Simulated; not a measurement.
# Bi4Se3: properties of a relaxed candidate, part 3 of 3

The task, for Bi4Se3: compute bands, density of states and charges, tighten the relaxation, test it by its phonons and get its elastic tensor.

DFT PBE, scalar-relativistic, plane waves, PAW. The steps go on from the part before.

### 6 Phonons at the zone centre

Contents of input.yaml:

```yaml
crystal:
  lattice:
    - [2.1576987258, 1.245747942, 13.8267529885]
    - [-2.1576987258, 1.245747942, 13.8267529885]
    - [0.0, -2.4914958786, 13.826752989]
  atoms:
    - { symbol: Bi, position: [0.1454577375, 0.1454577375, 0.1454577375] }
    - { symbol: Bi, position: [0.8545422625, 0.8545422625, 0.8545422625] }
    - { symbol: Bi, position: [0.2883163673, 0.2883163673, 0.2883163673] }
    - { symbol: Bi, position: [0.7116836327, 0.7116836327, 0.7116836327] }
    - { symbol: Se, position: [0.415052186, 0.415052186, 0.415052186] }
    - { symbol: Se, position: [0.584947814, 0.584947814, 0.584947814] }
    - { symbol: Se, position: [0.0, 0.0, 0.0] }
basis:
  ecutwfc: 420
kpoints:
  mp_grid: { grid: [12, 12, 12] }
hamiltonian:
  xc: pbe
scf:
  occupations: { method: fermi_dirac, width: 0.15 }
output:
  eigenvalues: true
phonons:
  method: dfpt
  eigenvectors: true
```

On the command line:

```bash
$ dft run input.yaml --threads 4 --pin off --max-ram 8192MiB --backend cpu --events-out ev --progress --plain --runs-dir out
```

The log of the run:

```text
Warning: RAYON_NUM_THREADS=4 ignored (pool sized by the plan → 4); use --threads N
band count auto-derived: 67 (N_el = 108.0; filled up to band 54; 65 by the electrons, moments and atoms)
Engine: dft, aarch64-unknown-linux-gnu
Pseudopotentials: kind: paw
Pseudopotential: Bi, paw, valence charge 15, recommended cutoff 420 eV (normal), Bi.paw
Pseudopotential: Se, paw, valence charge 16, recommended cutoff 420 eV (normal), Se.paw
Functional definition: PBE
  parameter kappa = 0.804
  parameter beta = 0.06672455060314922
  exchange = pbe_x(kappa = kappa, mu = beta*pi^2/3)
  correlation = pbe_c(beta = beta)
Crystal: 7 atoms, lattice volume = 222.994 Å³
Basis set: ecut = 420 eV, 4349 PW (Γ), exchange–correlation on 192×192×192 points (8 copies of the dense FFT grid, shifted against one another)
Bands: 67, of which v1, the nominal top of the filled ones, is band 54 counted from 1 (53 counted from 0)
Symmetry: 12 space group operations
k-points: 476 of 1728 (irreducible under 2 space group operations, time reversal used)
Non-local potential: Bi, projectors of the file, l = 0: 2, l = 1: 2, l = 2: 2, l = 3: 2
Non-local potential: Se, projectors of the file, l = 0: 2, l = 1: 2, l = 2: 3, l = 3: 1
PAW form: soft (Blöchl's): semilocal exchange-correlation on the pseudo side does not see the compensation charge
PAW one-centre angular grid: Bi, 590 points (default); XC on 64 Gauss nodes
PAW one-centre angular grid: Se, 590 points (default); XC on 64 Gauss nodes
Initial density: superposition of atomic densities (neutral atoms: chi_scale 0, normalization atom), corrected by the library's trained network
Initial wavefunctions: pseudopotential atomic-orbital guess
Functional: x = pbe(κ = 0.804, μ = 0.2195149727645171), c = pbe(β = 0.06672455060314922)
SCF iter   1: F=—  HF=-65995.384720 eV  |F-HF|=—  |Δ(HF+E_count)|=         —  Δρ=1.58e-3  dr2=2.00e-2  ethr=1.77e-3  ⟨swp⟩=9.2  Hψ=139032  notcnv=0
preconditioner: auto → LDOS  [metal: Δε(μ)=0.059 eV  Ē_g=9.327 eV  σ=0.150 eV  W_gap=0.10  n_scr=58 (ndim 8)  ℏωp=15.3 eV  f_vac=0.026  D(μ)=1.08/eV (n_scr^D=4)  β→1.0]
SCF iter   2: F=—  HF=-65995.392305 eV  |F-HF|=—  |Δ(HF+E_count)|=   7.59e-3  Δρ=2.74e-3  dr2=9.31e-2  ethr=1.85e-5  ⟨swp⟩=2.0  Hψ=57081  notcnv=0
SCF iter   3: F=—  HF=-65995.380586 eV  |F-HF|=—  |Δ(HF+E_count)|=   1.17e-2  Δρ=5.37e-4  dr2=5.36e-3  ethr=1.85e-5  ⟨swp⟩=2.0  Hψ=51744  notcnv=0
SCF iter   4: F=—  HF=-65995.379994 eV  |F-HF|=—  |Δ(HF+E_count)|=   5.92e-4  Δρ=8.64e-5  dr2=1.87e-5  ethr=4.96e-6  ⟨swp⟩=1.5  Hψ=32730  notcnv=0
SCF iter   5: F=—  HF=-65995.379992 eV  |F-HF|=—  |Δ(HF+E_count)|=   2.13e-6  Δρ=2.59e-5  dr2=2.52e-6  ethr=1.73e-8  ⟨swp⟩=2.1  Hψ=58010  notcnv=0
SCF iter   6: F=—  HF=-65995.379808 eV  |F-HF|=—  |Δ(HF+E_count)|=   1.84e-4  Δρ=7.36e-6  dr2=1.38e-7  ethr=2.34e-9  ⟨swp⟩=2.0  Hψ=56226  notcnv=0
SCF iter   7: F=—  HF=-65995.379808 eV  |F-HF|=—  |Δ(HF+E_count)|=   7.53e-8  Δρ=1.98e-6  dr2=9.60e-9  ethr=1.28e-10  ⟨swp⟩=2.0  Hψ=50588  notcnv=0
SCF iter   8: F=—  HF=-65995.379808 eV  |F-HF|=—  |Δ(HF+E_count)|=   4.03e-9  Δρ=6.13e-7  dr2=1.14e-9  ethr=8.89e-12  ⟨swp⟩=2.0  Hψ=53761  notcnv=0
SCF iter   9: F=—  HF=-65995.379808 eV  |F-HF|=—  |Δ(HF+E_count)|=  2.62e-10  Δρ=1.93e-7  dr2=7.27e-11  ethr=1.05e-12  ⟨swp⟩=2.0  Hψ=57156  notcnv=0
SCF iter  10: F=-65995.379808 eV  HF=-65995.379808 eV  |F-HF|=1.46e-11  |Δ(HF+E_count)|=  5.82e-11  Δρ=5.82e-8  dr2=6.44e-12  ethr=1.00e-12  ⟨swp⟩=6.6  Hψ=147522  notcnv=0
SCF 1 converged in 10 iterations: F = -65995.379808 eV  dr2 = 6.44e-12
DFPT response loops at Γ: preconditioner auto → Kerker (q_TF=auto, 2.418 Å⁻¹) (partly filled bands, converged f_vac=0.025); β = 1.00, the filter's whole step (`scf.mixing.beta` (0.50) is not read by the response loops under this deck's `scf.mixing.preconditioner`; to damp them name `kerker` or `kerker_dos`, under which they read `scf.mixing.beta`, and type it under 1.00, their step now; both keys bind the ground state too); Broyden in place of MSR1
the run's response loops start from zero, take more passes and end by a threshold: the memory limit or budget leaves too little room for the subspace of the ground state's own states beside the solves, or none could be made (phonons.method)
```

Run time: 50 min. Hardware: 4 threads of Arm Neoverse V1, shared host.

The run hit its time limit, so its numbers aren't used.

### 7 Strained cells: the elastic tensor

input.yaml: that of step 6 with these lines changed.

```diff
@@ -22,5 +22,8 @@
 output:
+  forces: true
+  stress: true
   eigenvalues: true
-phonons:
-  method: dfpt
-  eigenvectors: true
+elastic:
+  mode: relaxed_ion
+  amplitude: 0.005
+  stencil: two_point
```

On the command line:

```bash
$ dft run input.yaml --threads 4 --pin off --max-ram 8192MiB --backend cpu --events-out ev --progress --plain --runs-dir out
```

The log of the run:

```text
Warning: RAYON_NUM_THREADS=4 ignored (pool sized by the plan → 4); use --threads N
band count auto-derived: 71 (N_el = 108.0; filled up to band 54; 65 by the electrons, moments and atoms)
Engine: dft, aarch64-unknown-linux-gnu
Pseudopotentials: kind: paw
Pseudopotential: Bi, paw, valence charge 15, recommended cutoff 420 eV (normal), Bi.paw
Pseudopotential: Se, paw, valence charge 16, recommended cutoff 420 eV (normal), Se.paw
Functional definition: PBE
  parameter kappa = 0.804
  parameter beta = 0.06672455060314922
  exchange = pbe_x(kappa = kappa, mu = beta*pi^2/3)
  correlation = pbe_c(beta = beta)
Crystal: 7 atoms, lattice volume = 222.994 Å³
Basis set: ecut = 420 eV, 4349 PW (Γ), exchange–correlation on 192×192×192 points (8 copies of the dense FFT grid, shifted against one another)
Bands: 71, of which v1, the nominal top of the filled ones, is band 54 counted from 1 (53 counted from 0)
Symmetry: 12 space group operations
Space group: R-3m (ITA 166), of the structure as read, at distance tolerance 6.1e-5 Å
k-points: 189 of 1728
Non-local potential: Bi, projectors of the file, l = 0: 2, l = 1: 2, l = 2: 2, l = 3: 2
Non-local potential: Se, projectors of the file, l = 0: 2, l = 1: 2, l = 2: 3, l = 3: 1
PAW form: soft (Blöchl's): semilocal exchange-correlation on the pseudo side does not see the compensation charge
PAW one-centre angular grid: Bi, 590 points (default); XC on 64 Gauss nodes
PAW one-centre angular grid: Se, 590 points (default); XC on 64 Gauss nodes
Initial density: superposition of atomic densities (neutral atoms: chi_scale 0, normalization atom), corrected by the library's trained network
Initial wavefunctions: pseudopotential atomic-orbital guess
Functional: x = pbe(κ = 0.804, μ = 0.2195149727645171), c = pbe(β = 0.06672455060314922)
SCF iter   1: F=—  HF=-65995.384700 eV  |F-HF|=—  |Δ(HF+E_count)|=         —  Δρ=1.58e-3  dr2=1.98e-2  ethr=1.77e-3  ⟨swp⟩=9.0  Hψ=60249  notcnv=0  defer=226
preconditioner: auto → LDOS  [metal: Δε(μ)=0.059 eV  Ē_g=10.386 eV  σ=0.150 eV  W_gap=0.10  n_scr=58 (ndim 8)  ℏωp=15.3 eV  f_vac=0.026  D(μ)=1.08/eV (n_scr^D=4)  β→1.0]
SCF iter   2: F=—  HF=-65995.392065 eV  |F-HF|=—  |Δ(HF+E_count)|=   7.36e-3  Δρ=2.72e-3  dr2=8.96e-2  ethr=1.84e-5  ⟨swp⟩=2.1  Hψ=23336  notcnv=0  defer=338
SCF iter   3: F=—  HF=-65995.380641 eV  |F-HF|=—  |Δ(HF+E_count)|=   1.14e-2  Δρ=5.53e-4  dr2=5.67e-3  ethr=1.84e-5  ⟨swp⟩=2.0  Hψ=20945  notcnv=0  defer=338
SCF iter   4: F=—  HF=-65995.380006 eV  |F-HF|=—  |Δ(HF+E_count)|=   6.35e-4  Δρ=8.76e-5  dr2=1.87e-5  ethr=5.25e-6  ⟨swp⟩=1.3  Hψ=13152  notcnv=0  defer=338
SCF iter   5: F=—  HF=-65995.379995 eV  |F-HF|=—  |Δ(HF+E_count)|=   1.04e-5  Δρ=2.76e-5  dr2=2.96e-6  ethr=1.73e-8  ⟨swp⟩=2.1  Hψ=23457  notcnv=0  defer=338
SCF iter   6: F=—  HF=-65995.379808 eV  |F-HF|=—  |Δ(HF+E_count)|=   1.87e-4  Δρ=7.72e-6  dr2=1.55e-7  ethr=2.74e-9  ⟨swp⟩=2.0  Hψ=22952  notcnv=0  defer=251
SCF iter   7: F=—  HF=-65995.379808 eV  |F-HF|=—  |Δ(HF+E_count)|=   8.00e-8  Δρ=2.14e-6  dr2=1.18e-8  ethr=1.43e-10  ⟨swp⟩=2.0  Hψ=20369  notcnv=0  defer=251
SCF iter   8: F=—  HF=-65995.379808 eV  |F-HF|=—  |Δ(HF+E_count)|=   3.06e-9  Δρ=6.68e-7  dr2=1.31e-9  ethr=1.09e-11  ⟨swp⟩=2.0  Hψ=21514  notcnv=0  defer=251
SCF iter   9: F=—  HF=-65995.379808 eV  |F-HF|=—  |Δ(HF+E_count)|=  2.47e-10  Δρ=2.04e-7  dr2=7.84e-11  ethr=1.21e-12  ⟨swp⟩=2.0  Hψ=21862  notcnv=0  defer=251
SCF iter  10: F=—  HF=-65995.379808 eV  |F-HF|=—  |Δ(HF+E_count)|=  8.73e-11  Δρ=6.28e-8  dr2=7.19e-12  ethr=7.26e-14 (applied; sched 1.00e-12)  ⟨swp⟩=2.0  Hψ=20335  notcnv=0  defer=492
SCF iter  11: F=—  HF=-65995.379808 eV  |F-HF|=—  |Δ(HF+E_count)|=  1.46e-11  Δρ=1.39e-8  dr2=4.50e-13  ethr=6.66e-15 (applied; sched 1.00e-12)  ⟨swp⟩=2.5  Hψ=23231  notcnv=0  defer=492
SCF iter  12: F=-65995.379808 eV  HF=-65995.379808 eV  |F-HF|=0.00e0  |Δ(HF+E_count)|=    0.00e0  Δρ=4.03e-9  dr2=5.58e-14  ethr=1.00e-12  ⟨swp⟩=12.6  Hψ=62330  notcnv=0
SCF 1 converged in 12 iterations: F = -65995.379808 eV  dr2 = 5.58e-14
relax step   1: F+E_penalty+E_count = -65995.37980835 eV  Δ(F+E_penalty+E_count) = +0.000e0 eV  max|allowed force component| = 8.823e-4 eV/Å  Δτ_max = 0.0000 Å  (12 SCF iters, accepted)
Initial density: handed on by an earlier stage of this run
Initial wavefunctions: pseudopotential atomic-orbital guess (no wavefunctions were taken with the density)
iter 1 solved again at ethr=3.63e-6 eV; its pass at ethr=3.10e-3 eV (dr2=3.92e-3 eV) is discarded
SCF iter   1: F=—  HF=-65995.380474 eV  |F-HF|=—  |Δ(HF+E_count)|=         —  Δρ=5.56e-4  dr2=3.39e-3  ethr=3.63e-6  ⟨swp⟩=2.4  Hψ=88758  notcnv=0
preconditioner: auto → LDOS  [metal: Δε(μ)=0.009 eV  Ē_g=10.388 eV  σ=0.150 eV  W_gap=0.01  n_scr=58 (ndim 8)  ℏωp=15.3 eV  f_vac=0.025  D(μ)=1.11/eV (n_scr^D=4)  β→1.0]
SCF iter   2: F=—  HF=-65995.381651 eV  |F-HF|=—  |Δ(HF+E_count)|=   1.18e-3  Δρ=9.71e-4  dr2=1.45e-2  ethr=3.14e-6  ⟨swp⟩=2.0  Hψ=21273  notcnv=0  recentre
SCF iter   3: F=—  HF=-65995.380033 eV  |F-HF|=—  |Δ(HF+E_count)|=   1.62e-3  Δρ=1.29e-4  dr2=3.17e-4  ethr=3.14e-6  ⟨swp⟩=2.0  Hψ=20945  notcnv=0
SCF iter   4: F=—  HF=-65995.380007 eV  |F-HF|=—  |Δ(HF+E_count)|=   2.62e-5  Δρ=1.74e-5  dr2=5.41e-7  ethr=2.93e-7  ⟨swp⟩=1.0  Hψ=13420  notcnv=0
SCF iter   5: F=—  HF=-65995.379808 eV  |F-HF|=—  |Δ(HF+E_count)|=   1.99e-4  Δρ=4.44e-6  dr2=3.62e-8  ethr=5.01e-10  ⟨swp⟩=2.3  Hψ=23404  notcnv=0
SCF iter   6: F=—  HF=-65995.379808 eV  |F-HF|=—  |Δ(HF+E_count)|=   4.68e-8  Δρ=1.28e-6  dr2=3.50e-9  ethr=3.35e-11  ⟨swp⟩=2.0  Hψ=21767  notcnv=0
SCF iter   7: F=—  HF=-65995.379808 eV  |F-HF|=—  |Δ(HF+E_count)|=  8.29e-10  Δρ=4.20e-7  dr2=5.89e-10  ethr=3.24e-12  ⟨swp⟩=2.0  Hψ=21792  notcnv=0
SCF iter   8: F=—  HF=-65995.379808 eV  |F-HF|=—  |Δ(HF+E_count)|=  1.46e-10  Δρ=1.11e-7  dr2=6.80e-11  ethr=5.45e-13 (applied; sched 1.00e-12)  ⟨swp⟩=2.0  Hψ=21709  notcnv=0
SCF iter   9: F=—  HF=-65995.379808 eV  |F-HF|=—  |Δ(HF+E_count)|=  1.46e-11  Δρ=2.93e-8  dr2=1.70e-12  ethr=6.30e-14 (applied; sched 1.00e-12)  ⟨swp⟩=2.0  Hψ=21708  notcnv=0
SCF iter  10: F=—  HF=-65995.379808 eV  |F-HF|=—  |Δ(HF+E_count)|=  1.46e-11  Δρ=9.41e-9  dr2=2.39e-13  ethr=1.57e-15 (applied; sched 1.00e-12)  ⟨swp⟩=2.0  Hψ=23421  notcnv=0
SCF iter  11: F=-65995.379808 eV  HF=-65995.379808 eV  |F-HF|=1.46e-11  |Δ(HF+E_count)|=  1.46e-11  Δρ=2.51e-9  dr2=1.60e-14  ethr=1.00e-12  ⟨swp⟩=4.1  Hψ=44984  notcnv=0
SCF 2 converged in 11 iterations: F = -65995.379808 eV  dr2 = 1.60e-14
relax step   2: F+E_penalty+E_count = -65995.37980837 eV  Δ(F+E_penalty+E_count) = -2.062e-8 eV  max|allowed force component| = 9.091e-4 eV/Å  Δτ_max = 0.0002 Å  (11 SCF iters, accepted)
Initial wavefunctions: those handed on with the density
iter 1 solved again at ethr=3.86e-11 eV; its pass at ethr=3.10e-3 eV (dr2=4.17e-8 eV) is discarded
SCF iter   1: F=—  HF=-65995.379824 eV  |F-HF|=—  |Δ(HF+E_count)|=         —  Δρ=3.15e-6  dr2=3.98e-8  ethr=3.86e-11  ⟨swp⟩=3.0  Hψ=44692  notcnv=0
preconditioner: auto → LDOS  [metal: Δε(μ)=0.009 eV  Ē_g=10.389 eV  σ=0.150 eV  W_gap=0.01  n_scr=58 (ndim 8)  ℏωp=15.3 eV  f_vac=0.025  D(μ)=1.12/eV (n_scr^D=4)  β→1.0]
SCF iter   2: F=—  HF=-65995.379808 eV  |F-HF|=—  |Δ(HF+E_count)|=   1.58e-5  Δρ=2.46e-6  dr2=4.58e-8  ethr=3.68e-11  ⟨swp⟩=2.1  Hψ=20692  notcnv=0
SCF iter   3: F=—  HF=-65995.379808 eV  |F-HF|=—  |Δ(HF+E_count)|=   5.28e-9  Δρ=1.40e-6  dr2=2.90e-8  ethr=3.68e-11  ⟨swp⟩=2.0  Hψ=16375  notcnv=0
SCF iter   4: F=—  HF=-65995.379808 eV  |F-HF|=—  |Δ(HF+E_count)|=   3.11e-9  Δρ=4.49e-7  dr2=9.69e-10  ethr=2.68e-11  ⟨swp⟩=1.0  Hψ=12936  notcnv=0
SCF iter   5: F=—  HF=-65995.379808 eV  |F-HF|=—  |Δ(HF+E_count)|=  2.91e-11  Δρ=9.39e-8  dr2=4.41e-11  ethr=8.98e-13 (applied; sched 1.00e-12)  ⟨swp⟩=2.0  Hψ=16109  notcnv=0
SCF iter   6: F=—  HF=-65995.379808 eV  |F-HF|=—  |Δ(HF+E_count)|=  1.46e-11  Δρ=2.40e-8  dr2=1.76e-12  ethr=4.08e-14 (applied; sched 1.00e-12)  ⟨swp⟩=2.2  Hψ=16377  notcnv=0
SCF iter   7: F=-65995.379808 eV  HF=-65995.379808 eV  |F-HF|=0.00e0  |Δ(HF+E_count)|=    0.00e0  Δρ=5.08e-9  dr2=5.65e-14  ethr=1.00e-12  ⟨swp⟩=3.3  Hψ=51977  notcnv=0
SCF 3 converged in 7 iterations: F = -65995.379808 eV  dr2 = 5.65e-14
relax step   3: F+E_penalty+E_count = -65995.37980848 eV  Δ(F+E_penalty+E_count) = -1.088e-7 eV  max|allowed force component| = 4.281e-5 eV/Å  Δτ_max = 0.0001 Å  (7 SCF iters, accepted)
[... from here on, the SCF cycles and remarks between the steps are left out ...]
relax step   1: F+E_penalty+E_count = -65995.37833152 eV  Δ(F+E_penalty+E_count) = +0.000e0 eV  max|allowed force component| = 2.917e-2 eV/Å  Δτ_max = 0.0000 Å  (12 SCF iters, accepted)
relax step   2: F+E_penalty+E_count = -65995.37864809 eV  Δ(F+E_penalty+E_count) = -3.166e-4 eV  max|allowed force component| = 9.118e-3 eV/Å  Δτ_max = 0.0046 Å  (10 SCF iters, accepted)
relax step   3: F+E_penalty+E_count = -65995.37870737 eV  Δ(F+E_penalty+E_count) = -5.928e-5 eV  max|allowed force component| = 2.551e-3 eV/Å  Δτ_max = 0.0051 Å  (10 SCF iters, accepted)
relax step   4: F+E_penalty+E_count = -65995.37870962 eV  Δ(F+E_penalty+E_count) = -2.257e-6 eV  max|allowed force component| = 1.763e-3 eV/Å  Δτ_max = 0.0007 Å  (9 SCF iters, accepted)
relax step   5: F+E_penalty+E_count = -65995.37871002 eV  Δ(F+E_penalty+E_count) = -3.957e-7 eV  max|allowed force component| = 7.220e-5 eV/Å  Δτ_max = 0.0002 Å  (8 SCF iters, accepted)
relax step   6: F+E_penalty+E_count = -65995.37871002 eV  Δ(F+E_penalty+E_count) = -1.819e-9 eV  max|allowed force component| = 3.090e-5 eV/Å  Δτ_max = 0.0000 Å  (6 SCF iters, accepted)
relax step   1: F+E_penalty+E_count = -65995.37833635 eV  Δ(F+E_penalty+E_count) = +0.000e0 eV  max|allowed force component| = 2.802e-2 eV/Å  Δτ_max = 0.0000 Å  (12 SCF iters, accepted)
relax step   2: F+E_penalty+E_count = -65995.37869829 eV  Δ(F+E_penalty+E_count) = -3.619e-4 eV  max|allowed force component| = 6.027e-3 eV/Å  Δτ_max = 0.0093 Å  (11 SCF iters, accepted)
SCF iter   1: F=—  HF=-65995.378908 eV  |F-HF|=—  |Δ(HF+E_count)|=         —  Δρ=6.77e-5  dr2=2.16e-5  ethr=3.74e-7  ⟨swp⟩=5.4  Hψ=72943  notcnv=0  defer=12
preconditioner: auto → LDOS  [metal: Δε(μ)=0.011 eV  Ē_g=10.370 eV  σ=0.150 eV  W_gap=0.02  n_scr=58 (ndim 8)  ℏωp=15.3 eV  f_vac=0.026  D(μ)=1.13/eV (n_scr^D=4)  β→1.0]
SCF iter   2: F=—  HF=-65995.378902 eV  |F-HF|=—  |Δ(HF+E_count)|=   6.71e-6  Δρ=6.51e-5  dr2=7.22e-5  ethr=2.00e-8  ⟨swp⟩=2.0  Hψ=63043  notcnv=0  defer=12
SCF iter   3: F=—  HF=-65995.378893 eV  |F-HF|=—  |Δ(HF+E_count)|=   8.51e-6  Δρ=2.51e-5  dr2=8.90e-6  ethr=2.00e-8  ⟨swp⟩=2.0  Hψ=38324  notcnv=0  defer=12
SCF iter   4: F=—  HF=-65995.378702 eV  |F-HF|=—  |Δ(HF+E_count)|=   1.91e-4  Δρ=4.36e-6  dr2=1.05e-7  ethr=8.24e-9  ⟨swp⟩=1.0  Hψ=32567  notcnv=0  defer=12
SCF iter   5: F=—  HF=-65995.378702 eV  |F-HF|=—  |Δ(HF+E_count)|=   1.74e-8  Δρ=1.03e-6  dr2=2.29e-9  ethr=9.68e-11  ⟨swp⟩=2.0  Hψ=51367  notcnv=0  defer=12
SCF iter   6: F=—  HF=-65995.378702 eV  |F-HF|=—  |Δ(HF+E_count)|=  8.29e-10  Δρ=3.79e-7  dr2=5.88e-10  ethr=2.12e-12  ⟨swp⟩=2.0  Hψ=48868  notcnv=0  defer=12
SCF iter   7: F=—  HF=-65995.378702 eV  |F-HF|=—  |Δ(HF+E_count)|=  8.73e-11  Δρ=8.15e-8  dr2=1.13e-11  ethr=5.44e-13 (applied; sched 1.00e-12)  ⟨swp⟩=2.9  Hψ=65932  notcnv=0  defer=1025
SCF iter   8: F=—  HF=-65995.378702 eV  |F-HF|=—  |Δ(HF+E_count)|=  1.46e-11  Δρ=2.50e-8  dr2=1.31e-12  ethr=1.05e-14 (applied; sched 1.00e-12)  ⟨swp⟩=2.0  Hψ=53687  notcnv=0  defer=1246
SCF iter   9: F=—  HF=-65995.378702 eV  |F-HF|=—  |Δ(HF+E_count)|=  2.91e-11  Δρ=8.39e-9  dr2=1.42e-13  ethr=1.21e-15 (applied; sched 1.00e-12)  ⟨swp⟩=2.0  Hψ=53763  notcnv=0  defer=1246
SCF iter  10: F=-65995.378702 eV  HF=-65995.378702 eV  |F-HF|=0.00e0  |Δ(HF+E_count)|=  2.91e-11  Δρ=2.16e-9  dr2=1.12e-14  ethr=1.00e-12  ⟨swp⟩=4.0  Hψ=94806  notcnv=0
SCF 14 converged in 10 iterations: F = -65995.378702 eV  dr2 = 1.12e-14
relax step   3: F+E_penalty+E_count = -65995.37870191 eV  Δ(F+E_penalty+E_count) = -3.627e-6 eV  max|allowed force component| = 3.133e-3 eV/Å  Δτ_max = 0.0018 Å  (10 SCF iters, accepted)
SCF iter   1: F=—  HF=-65995.378909 eV  |F-HF|=—  |Δ(HF+E_count)|=         —  Δρ=2.86e-5  dr2=3.68e-6  ethr=3.35e-8  ⟨swp⟩=5.4  Hψ=73112  notcnv=0  defer=3
SCF iter   2: F=—  HF=-65995.378705 eV  |F-HF|=—  |Δ(HF+E_count)|=   2.03e-4  Δρ=2.67e-5  dr2=1.20e-5  ethr=3.41e-9  ⟨swp⟩=2.0  Hψ=64970  notcnv=0  defer=3
Step cancelled. What follows is not a result of the run: it is the report of the last solve that finished, which converged after 10 SCF iterations.
Free energy (F): -65995.378702 eV
Harris-Foulkes:  -65995.378702 eV  (|F-HF|=0.00e0)
Internal energy: -65995.284136 eV  (E = F + TS)
E sigma→0 (E₀):  -65995.331419 eV
Entropy (-TS):   -0.094566 eV (-13.509 meV/atom)
Fermi energy:    8.830011 eV
--- Per-component energies (eV) ---
  E_band       = -1631.921365
  E_kinetic    = 1558.122207
  E_local      = -14414.026731  (includes V_loc(G=0)·N_el)
  E_nonlocal   = 455.528296
  E_hartree    = 6062.962129
  E_xc         = -916.955648
  E_vxc        = -869.866624  (∫ρ·V_xc dr)
  E_paw        = -48385.836397  (= ΣΔE_a)
  E_vpaw       = -487.599277  (= ΣTr[D̂ρ^β])
  E_aug_tail   = -0.003497  (compensation charges beyond the density's cutoff)
  E_ewald      = -10355.074495
  E_smearing   = -0.094566  (= −TS)
  E_closure    = -0.000000  (closes the sum)
  Σ components = -65995.378702   (vs F -65995.378702, Δ=0.00e0)
--- Forces (eV/Å), atoms counted from 1 ---
  atom   1  Bi     0.00000000    -0.00086616     0.00064498
  atom   2  Bi    -0.00000000     0.00086616    -0.00064498
  atom   3  Bi    -0.00000000    -0.00011978    -0.00313284
  atom   4  Bi     0.00000000     0.00011978     0.00313284
  atom   5  Se    -0.00000000    -0.00043471    -0.00039902
  atom   6  Se     0.00000000     0.00043471     0.00039902
  atom   7  Se     0.00000000     0.00000000     0.00000000
  max |Σ_I F_I| component: 1.63e-19 eV/Å
End of that report.
Error: SIGTERM received: cancelled by the caller after 2 completed SCF iterations
```

It took 30 min on 4 threads of Arm Neoverse V1, shared host.

Time ran out before the run ended; nothing from it is used below.

### 8 Results

This closing draws on all 3 parts.

| quantity | value |
| --- | --- |
| gap | none (metal) |
| states at the Fermi level | 0.24 per eV per cell |
| Bader charges | Bi +0.11 to +0.98, Se -0.82 to -0.68 e |

In words: There is no gap at this level. Of the projected weight within 0.25 eV of the Fermi level, the largest part is Bi 6p (81 %). Bader charges reach 1.0 e, so charge transfer in this metal is moderate. These runs have no spin-orbit coupling; with Bi it would split and shift bands.
